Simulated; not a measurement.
# InP: a line through a two-coordinate scan, part 2 of 2


DFT LDA, scalar-relativistic, plane waves, PAW. Earlier steps stand in the parts before.

**8. The run at (1.060 Å, 0.000 Å)**

input.yaml reads:

```yaml
crystal:
  lattice:
    - [2.0554700792, 3.5601786105, 0.0]
    - [0.0, 0.0, 6.7543678527]
    - [6.1664102374, -3.5601786106, 0.0]
  atoms:
    - { symbol: In, position: [0.5, 0.5003281229, 0.1666666667] }
    - { symbol: In, position: [0.0, 0.5003281229, 0.6666666667] }
    - { symbol: In, position: [0.5, 0.0003281229, 0.8333333333] }
    - { symbol: In, position: [1.0, 0.0003281229, 0.3333333333] }
    - { symbol: P, position: [0.7490625834, 0.8746728771, 0.2051967824] }
    - { symbol: P, position: [0.0, 0.8746728771, 0.6666666667] }
    - { symbol: P, position: [0.5, 0.3746728771, 0.8333333333] }
    - { symbol: P, position: [1.0, 0.3746728771, 0.3333333333] }
basis:
  ecutwfc: 420
kpoints:
  mp_grid: { grid: [8, 4, 4] }
hamiltonian:
  xc: lda
  pseudopotentials: { kind: paw, paw: { folder: soft_1 } }
scf:
  occupations: { method: gaussian, width: 0.05 }
output:
  forces: true
  stress: true
  eigenvalues: true
  write_density: true
  write_potential: true
  elf: true
  volumetric_format: npy
```

On the command line:

```
$ dft run input.yaml --threads 4 --pin off --max-ram 8192MiB --backend cpu --events-out ev --progress --plain --runs-dir out
```

Output:

```text
Warning: <dir> the record states the generating functional pbe (its physics header spells it `PBE`), which answers neither for hamiltonian.xc's functional nor for the lda family's — results may be inconsistent (PPs are generated against a specific XC)
Warning: <dir> the record states the generating functional pbe (its physics header spells it `PBE`), which answers neither for hamiltonian.xc's functional nor for the lda family's — results may be inconsistent (PPs are generated against a specific XC)
Warning: RAYON_NUM_THREADS=4 ignored (pool sized by the plan → 4); use --threads N
Engine: dft, x86_64-unknown-linux-gnu
Pseudopotentials: kind: paw
Pseudopotential: In, paw, valence charge 13, recommended cutoff 420 eV (normal), <dir>
Pseudopotential: P, paw, valence charge 5, recommended cutoff 420 eV (normal), <dir>
Functional definition: SPW92
  exchange = slater_x
  correlation = pw_c
Crystal: 8 atoms, lattice volume = 197.710 Å³
Basis set: ecut = 420 eV, 3853 PW (Γ)
Bands: 44, of which v1, the nominal top of the filled ones, is band 36 counted from 1 (35 counted from 0)
Symmetry: 1 space group operations
Space group: P1 (ITA 1), of the structure as read, at distance tolerance 5.8e-5 Å
k-points: 68 of 128 (time reversal used)
Non-local potential: In, projectors of the file, l = 0: 2, l = 1: 2, l = 2: 2, l = 3: 1
Non-local potential: P, projectors of the file, l = 0: 2, l = 1: 2, l = 2: 1
PAW form: soft (Blöchl's): semilocal exchange-correlation on the pseudo side does not see the compensation charge
PAW frozen core: In, regenerated for the run's functional, and the local potential with it (the file was generated under x = pbe(κ = 0.804, μ = 0.2195149727645171), c = pbe(β = 0.06672455060314922))
PAW frozen core: P, regenerated for the run's functional, and the local potential with it (the file was generated under x = pbe(κ = 0.804, μ = 0.2195149727645171), c = pbe(β = 0.06672455060314922))
PAW one-centre angular grid: In, 590 points (default); XC on 64 Gauss nodes
PAW one-centre angular grid: P, 110 points (default); XC on 64 Gauss nodes
Initial density: superposition of atomic densities (chi_scale 0.1, normalization cell, long waves kept (reshape's long-wave potential 0.01 eV rms))
Initial wavefunctions: pseudopotential atomic-orbital guess
Functional: x = slater, c = lda
SCF iter   1: F=—  HF=-24724.533738 eV  |F-HF|=—  |Δ(HF+E_count)|=         —  Δρ=4.35e-2  dr2=6.14e0  ethr=3.10e-3  ⟨swp⟩=10.7  Hψ=17665  notcnv=0  defer=3
preconditioner: auto → Resta (q_TF=auto, 2.306 Å⁻¹)  ε∞=3.9  [insulator: Δε(μ)=0.583 eV  Ē_g=13.144 eV  σ=0.050 eV  W_gap=1.00  n_scr=38 (ndim 8)  ℏωp=22.4 eV  f_vac=0.000  D(μ)=0.00/eV (n_scr^D=0)  ε∞_Penn≈3.9]
SCF iter   2: F=—  HF=-24722.788542 eV  |F-HF|=—  |Δ(HF+E_count)|=    1.75e0  Δρ=1.77e-2  dr2=6.26e-1  ethr=3.10e-3  ⟨swp⟩=4.0  Hψ=6942  notcnv=0  defer=209
SCF iter   3: F=—  HF=-24722.641876 eV  |F-HF|=—  |Δ(HF+E_count)|=   1.47e-1  Δρ=6.26e-3  dr2=7.43e-2  ethr=8.70e-4  ⟨swp⟩=3.0  Hψ=5762  notcnv=0  defer=209
SCF iter   4: F=—  HF=-24722.626887 eV  |F-HF|=—  |Δ(HF+E_count)|=   1.50e-2  Δρ=1.17e-3  dr2=5.76e-3  ethr=1.03e-4  ⟨swp⟩=2.3  Hψ=3888  notcnv=0  defer=209
SCF iter   5: F=—  HF=-24722.626252 eV  |F-HF|=—  |Δ(HF+E_count)|=   6.35e-4  Δρ=4.67e-4  dr2=7.25e-4  ethr=8.00e-6  ⟨swp⟩=3.0  Hψ=4531  notcnv=0  defer=209
SCF iter   6: F=—  HF=-24722.626356 eV  |F-HF|=—  |Δ(HF+E_count)|=   1.04e-4  Δρ=1.96e-4  dr2=8.79e-5  ethr=1.01e-6  ⟨swp⟩=3.0  Hψ=5968  notcnv=0  defer=209
SCF iter   7: F=—  HF=-24722.626340 eV  |F-HF|=—  |Δ(HF+E_count)|=   1.64e-5  Δρ=3.68e-5  dr2=2.51e-6  ethr=1.22e-7  ⟨swp⟩=2.5  Hψ=5735  notcnv=0  defer=209
SCF iter   8: F=—  HF=-24722.626340 eV  |F-HF|=—  |Δ(HF+E_count)|=   8.39e-7  Δρ=9.34e-6  dr2=2.84e-7  ethr=3.49e-9  ⟨swp⟩=3.6  Hψ=5651  notcnv=0  defer=209
SCF iter   9: F=-24722.626340 eV  HF=-24722.626340 eV  |F-HF|=5.29e-9  |Δ(HF+E_count)|=   4.39e-8  Δρ=2.64e-6  dr2=2.24e-8  ethr=1.39e-10  ⟨swp⟩=24.2  Hψ=28078  notcnv=0
SCF 1 converged in 9 iterations: F = -24722.626340 eV  dr2 = 2.24e-8
SCF converged after 9 iterations
Free energy (F): -24722.626340 eV
Harris-Foulkes:  -24722.626340 eV  (|F-HF|=5.29e-9)
Internal energy: -24722.626186 eV  (E = F + TS)
E sigma→0 (E₀):  -24722.626263 eV
Entropy (-TS):   -0.000155 eV (-0.019 meV/atom)
Fermi energy:    7.464364 eV
--- Per-component energies (eV) ---
  E_band       = -237.136707
  E_kinetic    = 1168.331418
  E_local      = -5433.459191  (includes V_loc(G=0)·N_el)
  E_nonlocal   = 1463.492506
  E_hartree    = 2163.307989
  E_xc         = -861.559227
  E_vxc        = -612.660357  (∫ρ·V_xc dr)
  E_paw        = -18396.248248  (= ΣΔE_a)
  E_vpaw       = -1149.455678  (= ΣTr[D̂ρ^β])
  E_aug_tail   = 0.000335  (compensation charges beyond the density's cutoff)
  E_ewald      = -4828.099312
  E_core_change = 1.607545  (= ΣΔE_core)
  E_smearing   = -0.000155  (= −TS)
  E_closure    = -0.000000  (closes the sum)
  Σ components = -24722.626340   (vs F -24722.626340, Δ=0.00e0)
--- Forces (eV/Å), atoms counted from 1 ---
  atom   1  In     0.31855873     0.25330827     0.68351568
  atom   2  In    -0.01792106     0.05716232     0.03896380
  atom   3  In     0.96824511    -0.14732806    -0.29764533
  atom   4  In    32.82076030    11.01466208    21.53675818
  atom   5  P    -35.34152634   -11.62567290   -22.14974253
  atom   6  P      0.82928869     0.17276802     0.06076251
  atom   7  P      0.00965817    -0.06882836     0.13346856
  atom   8  P      0.41297332     0.34394600    -0.00606362
  max |Σ_I F_I| component: 3.69e-5 eV/Å
--- Stress (GPa, compression-positive) ---
       34.054602      11.188713      22.782653
       11.188712       2.921499       6.868807
       22.782653       6.868808      13.408654
  P = ⅓ Tr σ = 16.7949 GPa (167.949 kbar)
--- Band table (eV; the first three rows and the last of 68) ---
  k-point 0: bands = ["-11.4247", "-9.6972", "-9.6384", "-8.3940", "-8.3684", "-7.4586", "-7.3567", "-7.2868", "-7.2791", "-7.2581", "-7.2395", "-7.2309", "-7.1978", "-7.1714", "-7.1561", "-7.1413", "-7.1379", "-7.1211", "-7.1083", "-7.0787", "-4.7310", "-3.1517", "-3.0163", "-2.0862", "0.9119", "1.0296", "2.1764", "3.1380", "4.7751", "5.1029", "5.8845", "6.0687", "6.3952", "6.5728", "7.0440", "7.4122", "7.5159", "8.1433", "8.9113", "9.5487", "10.0365", "10.5552", "10.9418", "10.9640"]
  k-point 1: bands = ["-11.4247", "-9.6968", "-9.6382", "-8.3937", "-8.3682", "-7.4485", "-7.3585", "-7.2952", "-7.2748", "-7.2571", "-7.2421", "-7.2249", "-7.1994", "-7.1696", "-7.1585", "-7.1433", "-7.1393", "-7.1259", "-7.1098", "-7.0790", "-4.5884", "-3.5054", "-2.8955", "-2.1727", "1.0481", "1.1839", "2.7143", "3.1010", "4.8689", "4.9688", "5.4656", "5.6762", "6.0133", "6.3863", "6.5526", "7.0916", "8.3172", "8.7787", "9.0845", "9.4371", "10.1407", "10.6258", "11.0715", "11.2292"]
  k-point 2: bands = ["-11.4247", "-9.6965", "-9.6380", "-8.3933", "-8.3680", "-7.4360", "-7.3632", "-7.3063", "-7.2591", "-7.2545", "-7.2539", "-7.2187", "-7.2012", "-7.1707", "-7.1549", "-7.1508", "-7.1362", "-7.1337", "-7.1109", "-7.0792", "-4.3106", "-3.9425", "-2.6958", "-2.3905", "1.1763", "1.3949", "3.3722", "3.5668", "4.0100", "4.5126", "5.1437", "5.5609", "5.9583", "6.3655", "6.4178", "6.9686", "8.5328", "8.8285", "9.2466", "9.5869", "10.1497", "11.0709", "11.1335", "11.4234"]
  k-point 67: bands = ["-11.4299", "-9.6995", "-9.5972", "-8.3963", "-8.3698", "-7.4586", "-7.4322", "-7.3619", "-7.2332", "-7.2315", "-7.2230", "-7.2184", "-7.1784", "-7.1677", "-7.1433", "-7.1336", "-7.1211", "-7.1158", "-7.1099", "-7.0772", "-3.1865", "-2.7270", "-2.6563", "-2.2890", "0.8277", "1.0038", "1.2704", "2.1401", "4.4528", "4.6886", "4.8346", "5.0679", "5.1067", "5.2314", "5.7324", "5.9149", "7.9061", "8.5453", "8.8683", "9.0765", "9.6478", "10.1175", "10.2446", "11.0488"]
```

Wall time 18 s (4 threads of Intel Xeon Platinum 8259CL at 2.50GHz (Skylake/Cascade Lake), shared host); peak memory 0.78 GiB.

Density in a lattice plane of the grid's cell (edges 6.75 and 7.12 Å, at 0.000 of the third edge), which holds In and P.

Ten even steps from '0' (0.01 e/Å³) to '9' (9.99 e/Å³):
```
0000000000000000000000
0000000000000000000000
0000000000000000000000
0000000000000000000000
0000000000232000000000
0000000002686200000000
0000000003797300000000
0000000001354100000000
0000000000010000000000
0000000000000000000000
1000000000000000000000
5310000000000000000013
9730000000000000000037
8620000000000000000026
3210000000000000000012
0000000000000000000000
0000000000000000000000
0000000000000000000000
0000000000000000000000
0000000000000000000000
```
Columns run along the first of these edges and rows up along the second, over one cell in 22 and 20 even steps from the bottom left corner. Atoms in the plane (fractional): In at (0.50, 0.67), In at (0.00, 0.33), P at (0.87, 0.67), P at (0.37, 0.33).

ELF in the same plane.

Values, 12 rows by 12 columns:
```
0.09 0.04 0.02 0.02 0.05 0.08 0.09 0.06 0.03 0.05 0.09 0.12
0.47 0.14 0.03 0.05 0.15 0.21 0.23 0.22 0.23 0.43 0.59 0.65
0.75 0.33 0.04 0.08 0.21 0.24 0.12 0.25 0.35 0.80 0.60 0.68
0.73 0.43 0.04 0.09 0.25 0.10 0.00 0.10 0.35 0.89 0.08 0.04
0.81 0.38 0.06 0.12 0.24 0.23 0.12 0.23 0.35 0.82 0.72 0.84
0.33 0.25 0.23 0.47 0.72 0.63 0.32 0.23 0.19 0.40 0.65 0.59
0.13 0.22 0.39 0.81 0.71 0.84 0.81 0.35 0.04 0.10 0.25 0.24
0.01 0.11 0.36 0.88 0.07 0.04 0.71 0.33 0.05 0.30 0.36 0.10
0.11 0.26 0.35 0.78 0.62 0.70 0.74 0.23 0.10 0.59 0.68 0.30
0.42 0.30 0.20 0.41 0.63 0.68 0.45 0.11 0.14 0.63 0.81 0.73
0.44 0.16 0.04 0.05 0.12 0.14 0.09 0.04 0.09 0.41 0.64 0.64
0.07 0.03 0.01 0.01 0.02 0.02 0.02 0.02 0.02 0.06 0.11 0.12
```
Columns run along the first of these edges and rows up along the second, over one cell in 12 and 12 even steps from the bottom left corner. Atoms in the plane (fractional): In at (0.50, 0.67), In at (0.00, 0.33), P at (0.87, 0.67), P at (0.37, 0.33).

Both are smooth fields of the valence electrons: close to the nuclei they are not physical.

Maxima of ELF outside the ion cores: 0.90 on the P–In line, 0.9 Å from P; 0.90 in the shell around P, 0.7 Å from P; 0.86 beside P, off the lines to its neighbours, 0.9 Å from P.

On the map this point reads 11.7 eV.

**9. Results**

What follows sums up all 2 parts.

| shift of P5 along [0 0 1] (Å) | step | energy (eV) | slope (eV per Å) | pressure (GPa) | band gap on the k-mesh (eV) | largest force on an atom (eV/Å) |
| --- | --- | --- | --- | --- | --- | --- |
| −1.060 | 3 | 7.4 | −17.3 | 11.2 | 0.000 | 20.6 |
| −0.795 | 4 | 4.5 | −5.2 | 6.9 | 0.000 | 8.3 |
| −0.530 | 6 | 4.5 | 4.5 | 6.9 | 0.147 | 11.3 |
| −0.265 | 7 | 6.9 | 13.9 | 10.5 | 0.060 | 24.5 |
| 0.000 | 8 | 11.7 | 22.1 | 16.8 | 0.104 | 43.3 |

Energies count from the relaxed crystal. Slopes come from the forces (and the stress, where the cell changes), not from differences of energies.

```tsv
run	outcome
step 5, run with xc_grid 1, mixing.algorithm msr1, mixing.beta 0.2, mixing.ndim 4, ecutwfc left out (against step 4)	0.0 meV/atom
```

**Reading.** Of the points computed the energy is lowest at −0.530 Å, 4.5 eV from the zero. A fit to energies and slopes at the lowest point and its two neighbours puts the minimum at −0.6559 Å, with a curvature of about 37 eV per Å². The highest point computed, at 0.000 Å, lies 7.3 eV above the lowest. The gap on the mesh reads zero on part of the line; semilocal functionals close small gaps early. This is one cut through a surface in two coordinates; the map's lowest point lies off it. With the other coordinates free, the energies away from the reference would be the same or lower. The host is rigid and the atom is kept to this plane, so wells and barriers of the map are not those of diffusion. The gap on the mesh closes on part of the grid. Where forces pass 15 eV/Å atoms stand far too close, the PAW spheres overlap strongly and those numbers are rough.

Spin-orbit coupling is left out, though the cell holds In; it can move the gap.
